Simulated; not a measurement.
# ZrTlHgO2: what a guessed cell relaxes into

Aim: relax a trial structure of ZrTlHgO2 and see where it ends.

Computed with an electronic-structure code (DFT PBE, scalar-relativistic, plane waves, PAW, unless a step's input says otherwise).

**1. The starting structure**

Symmetry: P4/mmm, No. 123, tetragonal system. Conventional cell: a = 4.410 Å, b = 4.410 Å, c = 4.436 Å, α = 90.00°, β = 90.00°, γ = 90.00°. Around Zr (site symmetry 4/mmm) lie 4 O at 2.20 Å and 2 Hg at 2.22 Å. Tl (site symmetry 4/mmm) has 4 Hg at 3.12 Å and 8 O at 3.13 Å as nearest neighbours. Hg (site symmetry 4/mmm) is surrounded by 2 Zr at 2.22 Å. O (site symmetry mmm) is surrounded by 2 Zr at 2.20 Å and 4 Tl at 3.13 Å and 4 Hg at 3.13 Å.

Structure file:

```xyz
5
Lattice="4.4096 0.0000 0.0000 0.0000 4.4096 0.0000 0.0000 0.0000 4.4363" Properties=species:S:1:pos:R:3 pbc="T T T"
Zr    2.2048    2.2048    2.2181
Tl    0.0000    0.0000    0.0000
Hg    2.2048    2.2048    0.0000
O     2.2048    0.0000    2.2181
O     0.0000    2.2048    2.2181
```

A structure generator made this guess: species swapped into a database cell of SrNbNO2 (P4/mmm, No. 123), with Tl on the Sr sites, Zr on the Nb sites and Hg on the N sites. Its size is a rough estimate.

**2. The guess as it stands, on a coarse mesh**

input.yaml

```yaml
crystal:
  lattice:
    - [4.40956741, 0.0, 0.0]
    - [0.0, 4.40956741, 0.0]
    - [0.0, 0.0, 4.43625963]
  atoms:
    - { symbol: Zr, position: [0.5, 0.5, 0.5] }
    - { symbol: Tl, position: [0.0, 0.0, 0.0] }
    - { symbol: Hg, position: [0.5, 0.5, 0.0] }
    - { symbol: O, position: [0.5, 0.0, 0.5] }
    - { symbol: O, position: [0.0, 0.5, 0.5] }
basis:
  ecutwfc: 420
kpoints:
  mp_grid: { grid: [4, 4, 4] }
hamiltonian:
  xc: pbe
scf:
  occupations: { method: gaussian, width: 0.1 }
  lower_state_search: "off"
output:
  forces: true
  stress: true
  eigenvalues: true
```

Launch:

```sh
$ dft run input.yaml --threads 1 --pin off --max-ram 2048MiB --backend cpu --events-out ev --progress --plain --runs-dir out
```

The program printed, shortened:

```text
[...]
SCF converged after 7 iterations
Free energy (F): -30572.966611 eV
[...]
E sigma→0 (E₀):  -30572.962960 eV
Entropy (-TS):   -0.007303 eV (-1.461 meV/atom)
Fermi energy:    12.651280 eV
[...]
--- Forces (eV/Å), atoms counted from 1 ---
  atom   1  Zr     0.00000000     0.00000000     0.00000000
  atom   2  Tl    -0.00000000     0.00000000     0.00000000
  atom   3  Hg     0.00000000     0.00000000     0.00000000
  atom   4  O      0.00000000     0.00000000     0.00000000
  atom   5  O      0.00000000     0.00000000     0.00000000
[...]
--- Stress (GPa, compression-positive) ---
       -7.638782       0.000000       0.000000
        0.000000      -7.638782       0.000000
        0.000000       0.000000      91.824702
  P = ⅓ Tr σ = 25.5157 GPa (255.157 kbar)
--- Band table (eV; the first three rows and the last of 18) ---
[...]
```

Run time: 3.5 s. Hardware: 1 thread of Arm Neoverse V1, shared host; peak memory 0.38 GiB.

The probe gives pressure 25.5 GPa, largest force 0.00 eV/Å, gap on this mesh none (metal). A guess like this is first relaxed loosely on the coarse mesh.

**3. Coarse relaxation**

input.yaml: that of step 2 with these lines changed.

```diff
@@ -24 +24,6 @@
   eigenvalues: true
+relax:
+  adjacent_minimum: "off"
+  f_tol: 0.04
+  max_steps: 70
+  cell: { stress_tol: 0.4 }
```

Launch:

```sh
$ dft run input.yaml --threads 1 --pin off --max-ram 2048MiB --backend cpu --events-out ev --progress --plain --runs-dir out
```

The program printed:

```text
Warning: RAYON_NUM_THREADS=1 ignored (pool sized by the plan → 1); use --threads N
Engine: dft, aarch64-unknown-linux-gnu
Pseudopotentials: kind: paw
Pseudopotential: Zr, paw, valence charge 12, recommended cutoff 420 eV (normal), Zr.paw
Pseudopotential: Tl, paw, valence charge 13, recommended cutoff 420 eV (normal), Tl.paw
Pseudopotential: Hg, paw, valence charge 20, recommended cutoff 420 eV (normal), Hg.paw
Pseudopotential: O, paw, valence charge 6, recommended cutoff 420 eV (normal), O.paw
Functional definition: PBE
  parameter kappa = 0.804
  parameter beta = 0.06672455060314922
  exchange = pbe_x(kappa = kappa, mu = beta*pi^2/3)
  correlation = pbe_c(beta = beta)
Crystal: 5 atoms, lattice volume = 86.260 Å³
Basis set: ecut = 420 eV, 1743 PW (Γ), exchange–correlation on 60×60×60 points (8 copies of the dense FFT grid, shifted against one another)
Bands: 35, of which v1, the nominal top of the filled ones, is band 29 counted from 1 (28 counted from 0)
Symmetry: 16 space group operations
Space group: P4/mmm (ITA 123), of the structure as read, at distance tolerance 4.4e-5 Å
k-points: 18 of 64
Non-local potential: Zr, projectors of the file, l = 0: 3, l = 1: 2, l = 2: 2, l = 3: 2
Non-local potential: Tl, projectors of the file, l = 0: 2, l = 1: 2, l = 2: 2, l = 3: 1
Non-local potential: Hg, projectors of the file, l = 0: 3, l = 1: 2, l = 2: 2, l = 3: 1
Non-local potential: O, projectors of the file, l = 0: 2, l = 1: 2, l = 2: 1
PAW form: soft (Blöchl's): semilocal exchange-correlation on the pseudo side does not see the compensation charge
PAW one-centre angular grid: Zr, 590 points (default); XC on 64 Gauss nodes
PAW one-centre angular grid: Tl, 590 points (default); XC on 64 Gauss nodes
PAW one-centre angular grid: Hg, 590 points (default); XC on 64 Gauss nodes
PAW one-centre angular grid: O, 110 points (default); XC on 64 Gauss nodes
Initial density: superposition of atomic densities (neutral atoms: chi_scale 0, normalization atom), corrected by the library's trained network
Initial wavefunctions: pseudopotential atomic-orbital guess
Functional: x = pbe(κ = 0.804, μ = 0.2195149727645171), c = pbe(β = 0.06672455060314922)
SCF iter   1: F=—  HF=-30573.011668 eV  |F-HF|=—  |Δ(HF+E_count)|=         —  Δρ=1.09e-2  dr2=1.48e-1  ethr=1.77e-3  ⟨swp⟩=5.7  Hψ=2507  notcnv=0  defer=1
preconditioner: auto → Resta (q_TF=auto, 2.546 Å⁻¹)  ε∞=6.3  [insulator: Δε(μ)=0.306 eV  Ē_g=11.135 eV  σ=0.100 eV  W_gap=0.79  n_scr=26 (ndim 8)  ℏωp=25.6 eV  f_vac=0.009  D(μ)=1.29/eV (n_scr^D=6)  ε∞_Penn≈6.3]
SCF iter   2: F=—  HF=-30572.980262 eV  |F-HF|=—  |Δ(HF+E_count)|=   3.14e-2  Δρ=5.71e-3  dr2=4.69e-2  ethr=2.60e-4  ⟨swp⟩=1.1  Hψ=779  notcnv=0  defer=1
SCF iter   3: F=—  HF=-30572.966450 eV  |F-HF|=—  |Δ(HF+E_count)|=   1.38e-2  Δρ=8.38e-4  dr2=5.38e-4  ethr=8.23e-5  ⟨swp⟩=2.0  Hψ=901  notcnv=0  defer=1
SCF iter   4: F=—  HF=-30572.966398 eV  |F-HF|=—  |Δ(HF+E_count)|=   5.21e-5  Δρ=2.24e-4  dr2=6.65e-5  ethr=9.44e-7  ⟨swp⟩=2.2  Hψ=1063  notcnv=0  defer=5
SCF iter   5: F=—  HF=-30572.966610 eV  |F-HF|=—  |Δ(HF+E_count)|=   2.12e-4  Δρ=7.02e-5  dr2=7.40e-6  ethr=1.17e-7  ⟨swp⟩=2.3  Hψ=928  notcnv=0  defer=10
SCF iter   6: F=—  HF=-30572.966611 eV  |F-HF|=—  |Δ(HF+E_count)|=   1.30e-6  Δρ=1.98e-5  dr2=3.93e-7  ethr=1.30e-8  ⟨swp⟩=2.0  Hψ=788  notcnv=0  defer=10
SCF iter   7: F=-30572.966611 eV  HF=-30572.966611 eV  |F-HF|=8.33e-9  |Δ(HF+E_count)|=   1.60e-7  Δρ=5.27e-6  dr2=2.72e-8  ethr=1.75e-10  ⟨swp⟩=8.6  Hψ=2689  notcnv=0
SCF 1 converged in 7 iterations: F = -30572.966611 eV  dr2 = 2.72e-8
relax step   1: F+E_penalty+E_count = -30572.96661137 eV  Δ(F+E_penalty+E_count) = +0.000e0 eV  max|allowed force component| = 3.976e-29 eV/Å  Δτ_max = 0.0000 Å  P = +25.516 GPa  Ω = 86.260 Å³  (7 SCF iters, dr2 threshold 1.00e-7 eV, accepted)
Crystal: 5 atoms, lattice volume = 89.647 Å³
Basis set: ecut = 420 eV, 1775 PW (Γ), exchange–correlation on 60×60×60 points (8 copies of the dense FFT grid, shifted against one another)
Initial density: handed on by an earlier stage of this run
Initial wavefunctions: those handed on with the density
iter 1 solved again at ethr=1.96e-4 eV; its pass at ethr=3.10e-3 eV (dr2=1.12e-1 eV) is discarded
SCF iter   1: F=—  HF=-30574.990145 eV  |F-HF|=—  |Δ(HF+E_count)|=         —  Δρ=8.72e-3  dr2=1.14e-1  ethr=1.96e-4  ⟨swp⟩=1.1  Hψ=3135  notcnv=0
preconditioner: auto → LDOS  [insulator: Δε(μ)=0.119 eV  Ē_g=11.108 eV  σ=0.100 eV  W_gap=0.51  n_scr=26 (ndim 8)  ℏωp=25.1 eV  f_vac=0.015  D(μ)=1.35/eV (n_scr^D=6)  ε∞_Penn≈6.1  β→1.0]
SCF iter   2: F=—  HF=-30574.980565 eV  |F-HF|=—  |Δ(HF+E_count)|=   9.58e-3  Δρ=1.05e-2  dr2=1.07e-1  ethr=1.96e-4  ⟨swp⟩=2.2  Hψ=1202  notcnv=0
SCF iter   3: F=—  HF=-30574.961937 eV  |F-HF|=—  |Δ(HF+E_count)|=   1.86e-2  Δρ=1.29e-3  dr2=1.33e-3  ethr=1.87e-4  ⟨swp⟩=2.0  Hψ=1005  notcnv=0  defer=5
SCF iter   4: F=—  HF=-30574.961702 eV  |F-HF|=—  |Δ(HF+E_count)|=   2.35e-4  Δρ=3.62e-4  dr2=1.67e-4  ethr=2.33e-6  ⟨swp⟩=2.1  Hψ=1022  notcnv=0  defer=5
SCF iter   5: F=—  HF=-30574.962020 eV  |F-HF|=—  |Δ(HF+E_count)|=   3.17e-4  Δρ=9.65e-5  dr2=9.74e-6  ethr=2.93e-7  ⟨swp⟩=2.0  Hψ=817  notcnv=0  defer=5
SCF iter   6: F=—  HF=-30574.962019 eV  |F-HF|=—  |Δ(HF+E_count)|=   4.21e-7  Δρ=4.09e-5  dr2=1.33e-6  ethr=1.71e-8  ⟨swp⟩=2.0  Hψ=1102  notcnv=0  defer=5
SCF iter   7: F=-30574.962019 eV  HF=-30574.962019 eV  |F-HF|=2.96e-8  |Δ(HF+E_count)|=   5.88e-8  Δρ=7.88e-6  dr2=5.18e-8  ethr=8.77e-10  ⟨swp⟩=7.7  Hψ=2426  notcnv=0
SCF 2 converged in 7 iterations: F = -30574.962019 eV  dr2 = 5.18e-8
relax step   2: F+E_penalty+E_count = -30574.96201926 eV  Δ(F+E_penalty+E_count) = -1.995e0 eV  max|allowed force component| = 7.005e-29 eV/Å  Δτ_max = 0.0000 Å  P = +14.620 GPa  Ω = 89.647 Å³  energy of the carried Pulay correction = -6.779e-3 eV  (7 SCF iters, dr2 threshold 5.00e-7 eV, accepted)
Crystal: 5 atoms, lattice volume = 91.288 Å³
Basis set: ecut = 420 eV, 1761 PW (Γ), exchange–correlation on 60×60×60 points (8 copies of the dense FFT grid, shifted against one another)
iter 1 solved again at ethr=2.04e-4 eV; its pass at ethr=3.10e-3 eV (dr2=1.16e-1 eV) is discarded
SCF iter   1: F=—  HF=-30576.400497 eV  |F-HF|=—  |Δ(HF+E_count)|=         —  Δρ=8.71e-3  dr2=1.17e-1  ethr=2.04e-4  ⟨swp⟩=1.0  Hψ=3155  notcnv=0
preconditioner: auto → Resta (q_TF=auto, 2.522 Å⁻¹)  ε∞=6.1  [insulator: Δε(μ)=0.197 eV  Ē_g=11.011 eV  σ=0.100 eV  W_gap=0.84  n_scr=26 (ndim 8)  ℏωp=24.9 eV  f_vac=0.013  D(μ)=0.64/eV (n_scr^D=0)  ε∞_Penn≈6.1]
SCF iter   2: F=—  HF=-30576.377018 eV  |F-HF|=—  |Δ(HF+E_count)|=   2.35e-2  Δρ=5.07e-3  dr2=2.52e-2  ethr=2.04e-4  ⟨swp⟩=2.1  Hψ=1001  notcnv=0
preconditioner: auto → LDOS  [insulator: Δε(μ)=0.113 eV  Ē_g=10.922 eV  σ=0.100 eV  W_gap=0.57  n_scr=26 (ndim 8)  ℏωp=24.9 eV  f_vac=0.013  D(μ)=1.23/eV (n_scr^D=6)  ε∞_Penn≈6.2  β→1.0]
SCF iter   3: F=—  HF=-30576.372273 eV  |F-HF|=—  |Δ(HF+E_count)|=   4.75e-3  Δρ=3.30e-3  dr2=1.00e-2  ethr=4.43e-5  ⟨swp⟩=2.0  Hψ=1059  notcnv=0  defer=1
SCF iter   4: F=—  HF=-30576.370424 eV  |F-HF|=—  |Δ(HF+E_count)|=   1.85e-3  Δρ=4.33e-4  dr2=1.73e-4  ethr=1.76e-5  ⟨swp⟩=2.0  Hψ=930  notcnv=0  defer=2
SCF iter   5: F=—  HF=-30576.370896 eV  |F-HF|=—  |Δ(HF+E_count)|=   4.72e-4  Δρ=1.96e-4  dr2=3.42e-5  ethr=3.04e-7  ⟨swp⟩=2.0  Hψ=1105  notcnv=0  defer=1
SCF iter   6: F=—  HF=-30576.370894 eV  |F-HF|=—  |Δ(HF+E_count)|=   2.25e-6  Δρ=4.77e-5  dr2=2.59e-6  ethr=6.01e-8  ⟨swp⟩=2.1  Hψ=1065  notcnv=0  defer=1
SCF iter   7: F=-30576.370895 eV  HF=-30576.370895 eV  |F-HF|=7.87e-8  |Δ(HF+E_count)|=   1.11e-6  Δρ=1.08e-5  dr2=1.65e-7  ethr=8.77e-10  ⟨swp⟩=7.7  Hψ=2638  notcnv=0
SCF 3 converged in 7 iterations: F = -30576.370895 eV  dr2 = 1.65e-7
relax step   3: F+E_penalty+E_count = -30576.37089481 eV  Δ(F+E_penalty+E_count) = -1.409e0 eV  max|allowed force component| = 6.571e-29 eV/Å  Δτ_max = 0.0000 Å  P = +8.965 GPa  Ω = 91.288 Å³  energy of the carried Pulay correction = -1.014e-2 eV  (7 SCF iters, dr2 threshold 5.00e-7 eV, accepted)
[... from here on, the SCF cycles and remarks between the steps are left out ...]
relax step   4: F+E_penalty+E_count = -30577.27534911 eV  Δ(F+E_penalty+E_count) = -9.045e-1 eV  max|allowed force component| = 3.077e-29 eV/Å  Δτ_max = 0.0000 Å  P = +6.139 GPa  Ω = 92.273 Å³  energy of the carried Pulay correction = -1.225e-2 eV  (7 SCF iters, dr2 threshold 5.00e-7 eV, accepted)
relax step   5: F+E_penalty+E_count = -30577.75015847 eV  Δ(F+E_penalty+E_count) = -4.748e-1 eV  max|allowed force component| = 9.940e-30 eV/Å  Δτ_max = 0.0000 Å  P = +1.503 GPa  Ω = 95.566 Å³  energy of the carried Pulay correction = -1.846e-2 eV  (7 SCF iters, dr2 threshold 5.00e-7 eV, accepted)
relax step   6: F+E_penalty+E_count = -30577.96161756 eV  Δ(F+E_penalty+E_count) = -2.115e-1 eV  max|allowed force component| = 2.367e-30 eV/Å  Δτ_max = 0.0000 Å  P = -0.849 GPa  Ω = 97.130 Å³  energy of the carried Pulay correction = -2.151e-2 eV  (7 SCF iters, dr2 threshold 5.00e-7 eV, accepted)
relax step   7: F+E_penalty+E_count = -30577.97042247 eV  Δ(F+E_penalty+E_count) = -8.805e-3 eV  max|allowed force component| = 2.745e-29 eV/Å  Δτ_max = 0.0000 Å  P = +1.740 GPa  Ω = 95.214 Å³  energy of the carried Pulay correction = -1.821e-2 eV  (7 SCF iters, dr2 threshold 5.00e-7 eV, accepted)
relax step   8: F+E_penalty+E_count = -30577.97598376 eV  Δ(F+E_penalty+E_count) = -5.561e-3 eV  max|allowed force component| = 3.275e-28 eV/Å  Δτ_max = 0.0000 Å  P = +0.053 GPa  Ω = 96.436 Å³  energy of the carried Pulay correction = -2.036e-2 eV  (5 SCF iters, dr2 threshold 5.00e-7 eV, accepted)
relax step   9: F+E_penalty+E_count = -30578.30595449 eV  Δ(F+E_penalty+E_count) = -3.300e-1 eV  max|allowed force component| = 3.248e-28 eV/Å  Δτ_max = 0.0000 Å  P = +3.608 GPa  Ω = 96.436 Å³  stress off target by 9.37e0 GPa  SCF on the basis re-selected at this cell (its energy is not comparable with the rows above)  (7 SCF iters)
relax step  10: F+E_penalty+E_count = -30578.45122831 eV  Δ(F+E_penalty+E_count) = -1.453e-1 eV  max|allowed force component| = 1.026e-29 eV/Å  Δτ_max = 0.0000 Å  P = +1.384 GPa  Ω = 100.087 Å³  energy of the carried Pulay correction = -6.873e-3 eV  (7 SCF iters, dr2 threshold 5.00e-7 eV, accepted)
relax step  11: F+E_penalty+E_count = -30578.47963011 eV  Δ(F+E_penalty+E_count) = -2.840e-2 eV  max|allowed force component| = 4.188e-28 eV/Å  Δτ_max = 0.0000 Å  P = -0.336 GPa  Ω = 103.875 Å³  energy of the carried Pulay correction = -1.660e-2 eV  (7 SCF iters, dr2 threshold 5.00e-7 eV, accepted)
relax step  12: F+E_penalty+E_count = -30578.50346939 eV  Δ(F+E_penalty+E_count) = -2.384e-2 eV  max|allowed force component| = 3.592e-28 eV/Å  Δτ_max = 0.0000 Å  P = -0.257 GPa  Ω = 103.875 Å³  stress off target by 4.42e-1 GPa  SCF on the basis re-selected at this cell (its energy is not comparable with the rows above)  (7 SCF iters)
relax step  13: F+E_penalty+E_count = -30578.50422812 eV  Δ(F+E_penalty+E_count) = -7.587e-4 eV  max|allowed force component| = 2.367e-30 eV/Å  Δτ_max = 0.0000 Å  P = +0.003 GPa  Ω = 103.734 Å³  energy of the carried Pulay correction = +2.649e-4 eV  (4 SCF iters, dr2 threshold 4.88e-7 eV, accepted)
iter 1 solved again at ethr=6.59e-8 eV; its pass at ethr=3.10e-3 eV (dr2=3.76e-5 eV) is discarded
SCF iter   1: F=—  HF=-30578.503955 eV  |F-HF|=—  |Δ(HF+E_count)|=         —  Δρ=2.14e-5  dr2=2.72e-7  ethr=6.59e-8  ⟨swp⟩=3.3  Hψ=4140  notcnv=0
preconditioner: auto → LDOS  [insulator: Δε(μ)=0.149 eV  Ē_g=10.705 eV  σ=0.100 eV  W_gap=0.56  n_scr=28 (ndim 8)  ℏωp=23.3 eV  f_vac=0.028  D(μ)=1.67/eV (n_scr^D=6)  ε∞_Penn≈5.8  β→1.0]
SCF iter   2: F=—  HF=-30578.503911 eV  |F-HF|=—  |Δ(HF+E_count)|=   4.40e-5  Δρ=1.19e-5  dr2=1.21e-7  ethr=4.78e-10  ⟨swp⟩=2.9  Hψ=1202  notcnv=0
SCF iter   3: F=—  HF=-30578.503911 eV  |F-HF|=—  |Δ(HF+E_count)|=  7.24e-10  Δρ=6.75e-6  dr2=4.32e-8  ethr=2.11e-10  ⟨swp⟩=2.1  Hψ=1115  notcnv=0
SCF iter   4: F=—  HF=-30578.503911 eV  |F-HF|=—  |Δ(HF+E_count)|=   6.94e-9  Δρ=2.45e-6  dr2=4.54e-9  ethr=7.58e-11  ⟨swp⟩=2.0  Hψ=928  notcnv=0
SCF iter   5: F=-30578.503911 eV  HF=-30578.503911 eV  |F-HF|=1.60e-10  |Δ(HF+E_count)|=  5.31e-10  Δρ=1.46e-6  dr2=1.13e-9  ethr=5.61e-12  ⟨swp⟩=4.4  Hψ=2163  notcnv=0
SCF 14 converged in 5 iterations: F = -30578.503911 eV  dr2 = 1.13e-9
relax step  14: F+E_penalty+E_count = -30578.50391121 eV  Δ(F+E_penalty+E_count) = +3.169e-4 eV  max|allowed force component| = 1.223e-29 eV/Å  Δτ_max = 0.0000 Å  P = +0.002 GPa  Ω = 103.734 Å³  stress off target by 4.24e-2 GPa  SCF on the basis re-selected at this cell (its energy is not comparable with the rows above)  (5 SCF iters)
basis re-selected at this cell: Δ(F+E_penalty+E_count) = +3.169e-4 eV, ΔP = -0.001 GPa vs the last step (what re-selecting the basis moved, of the pressure what is left beyond the Pulay correction that the steps carried, after the strain that the cell walked since its last selection, with what the two solves' SCF thresholds leave and, on support functions, any second-order correction that the steps lacked; it is no measure of the basis error at this ecutwfc). This SCF's stress stands 4.24e-2 GPa from its target on what of the cell is left free (relax.cell.stress_tol is 4.00e-1 GPa) and its largest allowed force component is 1.22e-29 eV/Å (relax.f_tol is 4.00e-2 eV/Å): within both
SCF converged after 5 iterations
Free energy (F): -30578.503911 eV
Harris-Foulkes:  -30578.503911 eV  (|F-HF|=1.60e-10)
Internal energy: -30578.495567 eV  (E = F + TS)
E sigma→0 (E₀):  -30578.499739 eV
Entropy (-TS):   -0.008344 eV (-1.669 meV/atom)
Fermi energy:    9.508096 eV
--- Per-component energies (eV) ---
  E_band       = -646.528653
  E_kinetic    = 1618.523393
  E_local      = -5636.816438  (includes V_loc(G=0)·N_el)
  E_nonlocal   = 560.734431
  E_hartree    = 2229.363239
  E_xc         = -760.804851
  E_vxc        = -783.885846  (∫ρ·V_xc dr)
  E_paw        = -23376.605335  (= ΣΔE_a)
  E_vpaw       = -863.815793  (= ΣTr[D̂ρ^β])
  E_aug_tail   = 0.005820  (compensation charges beyond the density's cutoff)
  E_ewald      = -5212.895828
  E_smearing   = -0.008344  (= −TS)
  E_closure    = -0.000000  (closes the sum)
  Σ components = -30578.503911   (vs F -30578.503911, Δ=0.00e0)
--- Forces (eV/Å), atoms counted from 1 ---
  atom   1  Zr    -0.00000000    -0.00000000     0.00000000
  atom   2  Tl    -0.00000000    -0.00000000     0.00000000
  atom   3  Hg     0.00000000     0.00000000     0.00000000
  atom   4  O      0.00000000    -0.00000000     0.00000000
  atom   5  O     -0.00000000    -0.00000000     0.00000000
  max |Σ_I F_I| component: 5.72e-30 eV/Å
--- Stress (GPa, compression-positive) ---
       -0.018212       0.000000       0.000000
        0.000000      -0.018212       0.000000
        0.000000       0.000000       0.042410
  P = ⅓ Tr σ = 0.0020 GPa (0.020 kbar)
--- Band table (eV; the first three rows and the last of 18) ---
  k-point 0: bands = ["-106.2568", "-54.7220", "-54.6755", "-54.6755", "-39.2222", "-17.5049", "-17.1902", "-17.1902", "-7.5504", "-7.3231", "-2.5432", "-2.4047", "-2.3690", "-2.1476", "-2.1476", "0.7082", "1.7945", "1.9541", "1.9541", "1.9642", "2.3264", "6.2172", "7.4902", "7.4902", "7.7793", "8.4709", "8.4709", "9.3338", "10.8478", "11.1154", "11.1154", "11.6473", "11.6473", "12.3179", "13.6995"]
  k-point 1: bands = ["-106.2568", "-54.7221", "-54.6755", "-54.6755", "-39.2221", "-17.5085", "-17.1902", "-17.1902", "-7.5481", "-7.3227", "-2.5432", "-2.4061", "-2.3686", "-2.1476", "-2.1476", "0.6725", "1.9228", "1.9617", "1.9641", "1.9641", "2.3265", "6.5554", "7.5205", "7.5205", "7.7912", "8.4746", "8.4746", "9.0202", "10.0364", "10.5041", "10.5041", "12.3079", "12.3079", "12.3122", "13.2528"]
  k-point 2: bands = ["-106.2568", "-54.7221", "-54.6755", "-54.6755", "-39.2220", "-17.5121", "-17.1903", "-17.1903", "-7.5458", "-7.3223", "-2.5431", "-2.4074", "-2.3682", "-2.1477", "-2.1477", "0.6377", "1.9591", "1.9742", "1.9742", "2.0584", "2.3266", "7.4373", "7.5539", "7.5539", "7.7213", "7.8034", "8.4785", "8.4785", "9.9909", "10.1708", "10.1708", "12.3065", "12.6357", "12.6900", "12.6900"]
  k-point 17: bands = ["-106.2568", "-54.7220", "-54.6759", "-54.6759", "-39.2159", "-17.4995", "-17.4138", "-17.4138", "-6.3102", "-6.3102", "-2.5841", "-2.2219", "-2.1932", "-2.1932", "-2.1103", "0.9766", "1.8869", "1.9338", "1.9338", "2.1126", "4.6896", "5.0640", "5.4475", "5.8098", "5.8759", "5.8759", "6.2365", "8.6819", "8.6819", "9.1605", "9.2199", "13.0371", "13.9352", "13.9352", "15.6076"]
--- Relaxed structure (11 steps of the walk, 11 accepted, 3 SCFs on fresh bases) ---
  F+E_penalty+E_count = -30578.50391121 eV   max|allowed force component| = 1.223e-29 eV/Å   (the final SCF, on the basis selected at the relaxed cell)
  cell:  # Å, volume = 103.7339 Å³
    - [4.147095201248368, 1.1712550121009252e-33, 0.0]
    - [1.1712550121009252e-33, 4.147095201248368, 0.0]
    - [0.0, 0.0, 6.031599924345594]
  atoms:
    - { symbol: Zr, position: [0.5, 0.5, 0.5] }
    - { symbol: Tl, position: [8.871721046070986e-37, -6.184613229232178e-38, 0.0] }
    - { symbol: Hg, position: [0.5, 0.5, 0.0] }
    - { symbol: O, position: [0.5, 4.499839280579046e-37, 0.5] }
    - { symbol: O, position: [1.6207951911089266e-37, 0.5, 0.5] }
```

Run time: 69 s. Hardware: 1 thread of Arm Neoverse V1, shared host; peak memory 0.42 GiB.

The steps of the relaxation:

| step | E - E(step 1) (eV/cell) | largest force component (eV/Å) | pressure (GPa) | volume (Å³) |
| --- | --- | --- | --- | --- |
| 1 | 0.0000 | 0.0000 | 25.52 | 86.26 |
| 2 | -1.9954 | 0.0000 | 14.62 | 89.65 |
| 3 | -3.4043 | 0.0000 | 8.97 | 91.29 |
| 4 | -4.3087 | 0.0000 | 6.14 | 92.27 |
| 5 | -4.7835 | 0.0000 | 1.50 | 95.57 |
| 6 | -4.9950 | 0.0000 | -0.85 | 97.13 |
| 7 | -5.0038 | 0.0000 | 1.74 | 95.21 |
| 8 | -5.0094 | 0.0000 | 0.05 | 96.44 |
| 9 | -5.3393 | 0.0000 | 3.61 | 96.44 |
| 10 | -5.4846 | 0.0000 | 1.38 | 100.09 |
| 11 | -5.5130 | 0.0000 | -0.34 | 103.88 |
| 12 | -5.5369 | 0.0000 | -0.26 | 103.88 |
| 13 | -5.5376 | 0.0000 | 0.00 | 103.73 |
| 14 | -5.5373 | 0.0000 | 0.00 | 103.73 |

Step 1 is the start. Steps 9, 12, 14 each repeat the geometry before them on a plane-wave basis chosen anew, so the energy can jump there without any move.

|  | before | after | change |
| --- | --- | --- | --- |
| a (Å) | 4.410 | 4.147 | -6.0 % |
| b (Å) | 4.410 | 4.147 | -6.0 % |
| c (Å) | 4.436 | 6.032 | +36.0 % |
| volume (Å³/atom) | 17.25 | 20.75 | +20.3 % |
| shortest distance (Å) | 2.205 | 2.074 | -6.0 % |
| space group (0.01 Å) | P4/mmm | P4/mmm | same |

Forces and stress were held to the start's 16 operations: a distortion of lower symmetry was not tested.

(Continued in part 2 of 2.)
